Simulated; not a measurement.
# C3H7ClOSi: single points with varied inputs, part 2 of 2

Gaussian basis; the settings change from run to run.

## Step 7: revPBE0/aug-pcseg-2

Options: atoms shaken by 0.08 Å, D4 dispersion.

Contents of in.yaml:

```yaml
crystal:
  periodic: [false, false, false]
  atoms:
    - {symbol: C, position_ang: [-0.073385, -1.142551, 1.137794]}
    - {symbol: C, position_ang: [0.091088, 0.032512, 0.081978]}
    - {symbol: C, position_ang: [0.068792, -0.294664, -1.383669]}
    - {symbol: O, position_ang: [-1.131875, 0.723834, 0.272410]}
    - {symbol: Si, position_ang: [-1.221554, 2.511368, 0.673114]}
    - {symbol: Cl, position_ang: [0.819505, 3.269563, 0.547760]}
    - {symbol: H, position_ang: [-0.882667, -1.823705, 0.780356]}
    - {symbol: H, position_ang: [0.635388, -1.941659, 0.835434]}
    - {symbol: H, position_ang: [-0.093778, -0.998822, 1.992757]}
    - {symbol: H, position_ang: [0.937308, 0.439085, 0.579700]}
    - {symbol: H, position_ang: [1.153999, -0.900071, -1.575166]}
    - {symbol: H, position_ang: [-0.857393, -0.727212, -1.573525]}
    - {symbol: H, position_ang: [0.247164, 0.619622, -1.952679]}
basis:
  gaussian: {orbitals: aug-pcseg-2}
hamiltonian: {xc: {name: revPBE0}, dispersion: d4}
```

On the command line:

```console
dft run in.yaml --threads 4 --pin off --events-out ev --progress --plain --max-ram 11315MiB
```

The program printed:

```text
Functional definition: revPBE0
  name "revPBE0"
  cite "Zhang & Yang, Phys. Rev. Lett. 80, 890 (1998) doi:10.1103/PhysRevLett.80.890"
  cite "Adamo & Barone, J. Chem. Phys. 110, 6158 (1999) doi:10.1063/1.478522"
  cite "Perdew, Burke & Ernzerhof, Phys. Rev. Lett. 77, 3865 (1996) doi:10.1103/PhysRevLett.77.3865"
  parameter a = 0.25
  parameter kappa = 1.245
  parameter beta = 0.06672455060314922
  exchange = (1 - a)*pbe_x(kappa = kappa, mu = beta*pi^2/3) + a*exact_x
  correlation = pbe_c(beta = beta)
1919 factors; their error is unknown
mean field evaluation 1: about -25654.4511 eV, gradient 7.7e1 eV
mean field evaluation 2: about -25591.5954 eV, gradient 1.7e2 eV
mean field evaluation 4: about -25667.9532 eV, gradient 9.3e0 eV
mean field evaluation 8: about -25668.1370 eV, gradient 3.4e-1 eV
mean field evaluation 16: about -25668.2327 eV, gradient 3.5e-4 eV
mean field -25668.23269459 eV, -943.2901529733 hartree, gradient 4.7e-5 eV, S^2 0.000000; 0 other end points of the search recorded, 0 dependent functions left out
reference -25668.23276393 eV, -943.2901555212 hartree; 32, 32 occupied and 413, 413 virtual orbitals, 1919 factors
Total energy: -25668.96868531 eV, -943.3172001332 hartree
```

Run time: 11 s. Hardware: 4 threads of Arm Neoverse V2, shared host; peak memory 1.6 GiB.

## Step 8: B2PLYP/x2c-TZVPPall

Options: multiplicity 3, density fitting with def2-universal-jkfit.

Contents of in.yaml:

```yaml
crystal:
  periodic: [false, false, false]
  atoms:
    - {symbol: C, position_ang: [-0.081954, -1.252838, 0.954555]}
    - {symbol: C, position_ang: [0.113051, 0.010146, 0.147128]}
    - {symbol: C, position_ang: [0.195553, -0.247331, -1.341299]}
    - {symbol: O, position_ang: [-0.998349, 0.873892, 0.404038]}
    - {symbol: Si, position_ang: [-1.227060, 2.465064, 0.621079]}
    - {symbol: Cl, position_ang: [0.730697, 3.255518, 0.430027]}
    - {symbol: H, position_ang: [-0.996826, -1.764811, 0.647508]}
    - {symbol: H, position_ang: [0.761874, -1.929841, 0.804411]}
    - {symbol: H, position_ang: [-0.154444, -1.024542, 2.019258]}
    - {symbol: H, position_ang: [1.022404, 0.523744, 0.475801]}
    - {symbol: H, position_ang: [1.029464, -0.917113, -1.562426]}
    - {symbol: H, position_ang: [-0.726575, -0.711714, -1.698656]}
    - {symbol: H, position_ang: [0.352464, 0.685126, -1.886725]}
basis:
  gaussian: {orbitals: x2c-TZVPPall, fitting: {mean_field: def2-universal-jkfit}}
magnetization: {spin_polarized: true, initial_magnetization: 2}
hamiltonian: {xc: {name: B2PLYP}}
```

Launched as before.

The program printed:

```text
Functional definition: B2PLYP
  name "B2PLYP"
  cite "Grimme, J. Chem. Phys. 124, 034108 (2006) doi:10.1063/1.2148954"
  cite "Becke, Phys. Rev. A 38, 3098 (1988) doi:10.1103/PhysRevA.38.3098"
  cite "Lee, Yang & Parr, Phys. Rev. B 37, 785 (1988) doi:10.1103/PhysRevB.37.785"
  parameter a = 0.53
  parameter c = 0.27
  exchange = (1 - a)*b88_x + a*exact_x
  correlation = (1 - c)*lyp_c + c*(mp2_os + mp2_ss)
684 factors; integrals over basis functions are off by at most 1.4e0 eV
mean field evaluation 1: about -25704.0120 eV, gradient 4.2e1 eV
mean field evaluation 2: about -25704.0125 eV, gradient 4.2e1 eV
mean field evaluation 4: about -25711.4721 eV, gradient 8.4e0 eV
mean field evaluation 8: about -25711.7540 eV, gradient 1.0e-1 eV
mean field evaluation 16: about -25711.7543 eV, gradient 2.5e-4 eV
mean field -25711.75434428 eV, -944.8895440992 hartree, gradient 4.0e-6 eV, S^2 2.004741; 1 other end points of the search recorded, 0 dependent functions left out
14 core orbitals not correlated: weight in the atoms' cores, before any rotation towards them, 1.000 or more for the frozen orbitals, at most 0.000 for the correlated occupied ones
reference -25711.75453850 eV, -944.8895512369 hartree; 19, 17 occupied and 273, 275 virtual orbitals, 684 factors
second order -33.61759995 eV of doubles, -0.00000000 eV of singles
Total energy: -25720.83129049 eV, -945.2231157199 hartree
Relativity: scalar
```

Wall time 12 s (4 threads of Arm Neoverse V2, shared host); peak memory 0.73 GiB.

⟨S²⟩ 2.005.

## Step 9: PBE0-DH/def2-mTZVP

This run has unrestricted orbitals, relativity set to none, high accuracy.

Changes to in.yaml since step 8:

```diff
@@ -17,4 +17,5 @@
 basis:
-  gaussian: {orbitals: x2c-TZVPPall, fitting: {mean_field: def2-universal-jkfit}}
-magnetization: {spin_polarized: true, initial_magnetization: 2}
-hamiltonian: {xc: {name: B2PLYP}}
+  gaussian: {orbitals: def2-mTZVP}
+magnetization: {spin_polarized: true, initial_magnetization: 0}
+hamiltonian: {xc: {name: PBE0-DH}, pseudopotentials: {relativity: none}}
+accuracy: high
```

The command is unchanged.

The program printed:

```text
Functional definition: PBE0-DH
  name "PBE0-DH"
  cite "Brémond & Adamo, J. Chem. Phys. 135, 024106 (2011) doi:10.1063/1.3604569"
  cite "Perdew, Burke & Ernzerhof, Phys. Rev. Lett. 77, 3865 (1996) doi:10.1103/PhysRevLett.77.3865"
  parameter a = 1/2
  parameter c = 1/8
  exchange = (1 - a)*pbe_x + a*exact_x
  correlation = (1 - c)*pbe_c + c*(mp2_os + mp2_ss)
3014 factors; integrals over basis functions are off by at most 1.0e-8 eV
mean field evaluation 1: about -25650.3536 eV, gradient 4.1e1 eV
mean field evaluation 2: about -25650.4261 eV, gradient 4.1e1 eV
mean field evaluation 4: about -25657.1927 eV, gradient 9.6e0 eV
mean field evaluation 8: about -25657.5261 eV, gradient 5.0e-1 eV
mean field evaluation 16: about -25657.5273 eV, gradient 2.1e-4 eV
mean field evaluation 32: about -25657.5265 eV, gradient 1.2e-1 eV
mean field -25657.52729912 eV, -942.8967369459 hartree, gradient 9.1e-8 eV, S^2 0.000000; 2 other end points of the search recorded, 0 dependent functions left out
14 core orbitals not correlated: weight in the atoms' cores, before any rotation towards them, 1.000 or more for the frozen orbitals, at most 0.000 for the correlated occupied ones
reference -25657.52730112 eV, -942.8967370197 hartree; 18, 18 occupied and 114, 114 virtual orbitals, 3014 factors
second order -28.19051272 eV of doubles, -0.00000000 eV of singles
Total energy: -25661.05111522 eV, -943.0262347990 hartree
```

Wall time 12 s (4 threads of Arm Neoverse V2, shared host); peak memory 1 GiB.

⟨S²⟩ 0.000.

## Step 10: CAM-B3LYP/aug-cc-pVDZ

This run has D4 dispersion, the search for lower states set to full.

Changes to in.yaml since step 9:

```diff
@@ -17,5 +17,5 @@
 basis:
-  gaussian: {orbitals: def2-mTZVP}
-magnetization: {spin_polarized: true, initial_magnetization: 0}
-hamiltonian: {xc: {name: PBE0-DH}, pseudopotentials: {relativity: none}}
-accuracy: high
+  gaussian: {orbitals: aug-cc-pVDZ}
+hamiltonian: {xc: {name: CAM-B3LYP}, dispersion: d4}
+scf: {lower_state_search: full}
+output: {forces: true}
```

The command is unchanged.

The program printed:

```text
Functional definition: CAM-B3LYP
  name "CAM-B3LYP"
  cite "Yanai, Tew & Handy, Chem. Phys. Lett. 393, 51 (2004) doi:10.1016/j.cplett.2004.06.011"
  cite "Iikura, Tsuneda, Yanai & Hirao, J. Chem. Phys. 115, 3540 (2001) doi:10.1063/1.1383587"
  cite "Becke, Phys. Rev. A 38, 3098 (1988) doi:10.1103/PhysRevA.38.3098"
  cite "Lee, Yang & Parr, Phys. Rev. B 37, 785 (1988) doi:10.1103/PhysRevB.37.785"
  cite "Vosko, Wilk & Nusair, Can. J. Phys. 58, 1200 (1980) doi:10.1139/p80-159"
  parameter alpha = 0.19
  parameter beta = 0.46
  parameter omega = 0.33/bohr
  parameter ac = 0.81
  # Exact exchange under (alpha + beta erf(omega r))/r, Becke's under what is left of 1/r.
  exchange = (1 - alpha - beta)*b88_x + beta*b88_x_sr(omega) + alpha*exact_x + beta*exact_x_lr(omega)
  correlation = (1 - ac)*vwn5_c + ac*lyp_c
2066 factors; integrals over basis functions are off by at most 7.5e-4 eV
895 factors; integrals over basis functions are off by at most 1.6e-5 eV
mean field evaluation 1: about -25662.5043 eV, gradient 6.8e1 eV
mean field evaluation 2: about -25662.5204 eV, gradient 6.8e1 eV
mean field evaluation 4: about -25672.2322 eV, gradient 1.9e1 eV
mean field evaluation 8: about -25672.9374 eV, gradient 1.1e0 eV
mean field evaluation 16: about -25672.9404 eV, gradient 5.7e-4 eV
mean field -25672.94041442 eV, -943.4631584859 hartree, gradient 4.1e-5 eV, S^2 0.000000; 0 other end points of the search recorded, 0 dependent functions left out
the calculation of the forces begins
reference -25672.94059149 eV, -943.4631649931 hartree; 32, 32 occupied and 177, 177 virtual orbitals, 2066 factors
Total energy: -25673.22984610 eV, -943.4737949039 hartree
Atom 0 at    -0.081954    -1.252838     0.954555 Å, force    -0.016429     0.019850     0.012233 eV/Å
Atom 1 at     0.113051     0.010146     0.147128 Å, force     0.146371    -0.078738    -0.029847 eV/Å
Atom 2 at     0.195553    -0.247331    -1.341299 Å, force    -0.014436     0.031358     0.000973 eV/Å
Atom 3 at    -0.998349     0.873892     0.404038 Å, force    -0.010554    -1.082009    -0.116940 eV/Å
Atom 4 at    -1.227060     2.465064     0.621079 Å, force    -0.726314     1.032915     0.219170 eV/Å
Atom 5 at     0.730697     3.255518     0.430027 Å, force     0.531271     0.192394    -0.054710 eV/Å
Atom 6 at    -0.996826    -1.764811     0.647508 Å, force    -0.150667    -0.079921    -0.049836 eV/Å
Atom 7 at     0.761874    -1.929841     0.804411 Å, force     0.142682    -0.101119    -0.029434 eV/Å
Atom 8 at    -0.154444    -1.024542     2.019258 Å, force    -0.007096     0.043407     0.167678 eV/Å
Atom 9 at     1.022404     0.523744     0.475801 Å, force     0.090019     0.055533     0.041189 eV/Å
Atom 10 at     1.029464    -0.917113    -1.562426 Å, force     0.140357    -0.104778    -0.026726 eV/Å
Atom 11 at    -0.726575    -0.711714    -1.698656 Å, force    -0.151358    -0.072836    -0.055637 eV/Å
Atom 12 at     0.352464     0.685126    -1.886725 Å, force     0.026154     0.143943    -0.078112 eV/Å
Dipole moment:     0.024066    -0.429484    -0.061569 e Å
```

Wall time 7 s (4 threads of Arm Neoverse V2, shared host); peak memory 1 GiB.

Largest force 1.282 eV/Å, dipole 2.09 D.

## Step 11: The runs in one table

| level | charge | multiplicity | geometry | functions | energy (eV) | time |
| --- | --- | --- | --- | --- | --- | --- |
| r2SCANh/cc-pVTZ-DK | 0 | 1 | relaxed | 286 | -25730.153 | 60 s |
| B3LYP/ANO-RCC-VTZP | -1 | 2 | relaxed | 286 | -25737.462 | 55 s |
| BHLYP/def2-TZVP | 0 | 1 | relaxed | 240 | -25674.143 | 4 s |
| BHLYP/cc-pVDZ | 0 | 1 | relaxed | 127 | -25671.532 | 1.8 s |
| wB97X-V/aug-pcseg-2 | 0 | 1 | shaken | 445 | -25720.075 | 27 s |
| revPBE0/aug-pcseg-2 | 0 | 1 | shaken | 445 | -25668.969 | 11 s |
| B2PLYP/x2c-TZVPPall | 0 | 3 | relaxed | 306 | -25720.831 | 12 s |
| PBE0-DH/def2-mTZVP | 0 | 1 | relaxed | 146 | -25661.051 | 12 s |
| CAM-B3LYP/aug-cc-pVDZ | 0 | 1 | relaxed | 209 | -25673.230 | 7 s |

## Step 12: Outcome

This closing draws on all 2 parts.

```
                                         quantity                     value
                                             runs                         9
                                         quickest      BHLYP/cc-pVDZ, 1.8 s
                                          slowest  r2SCANh/cc-pVTZ-DK, 60 s
spread of total energies, same state and geometry                   69.1 eV
                  dipole, same state and geometry            1.99 to 2.17 D
```

**Reading.** Run time spans a factor of 33, from BHLYP/cc-pVDZ to r2SCANh/cc-pVTZ-DK. The jobs differ in tasks and options as well as level. The totals spread over 69 eV; they can't be compared across methods or bases. Some of these runs are scalar-relativistic and others not, which shifts the totals of all-electron atoms past neon by several eV an atom and more; core potentials, where a basis has them, take the core out of the total altogether. At the PBE0-D4/def2-TZVP geometry and in the same state, the sound runs without point charges leave forces up to 1.28 eV/Å (CAM-B3LYP/aug-cc-pVDZ). At that geometry and state the dipole changes by 9 % between the lowest and highest value.
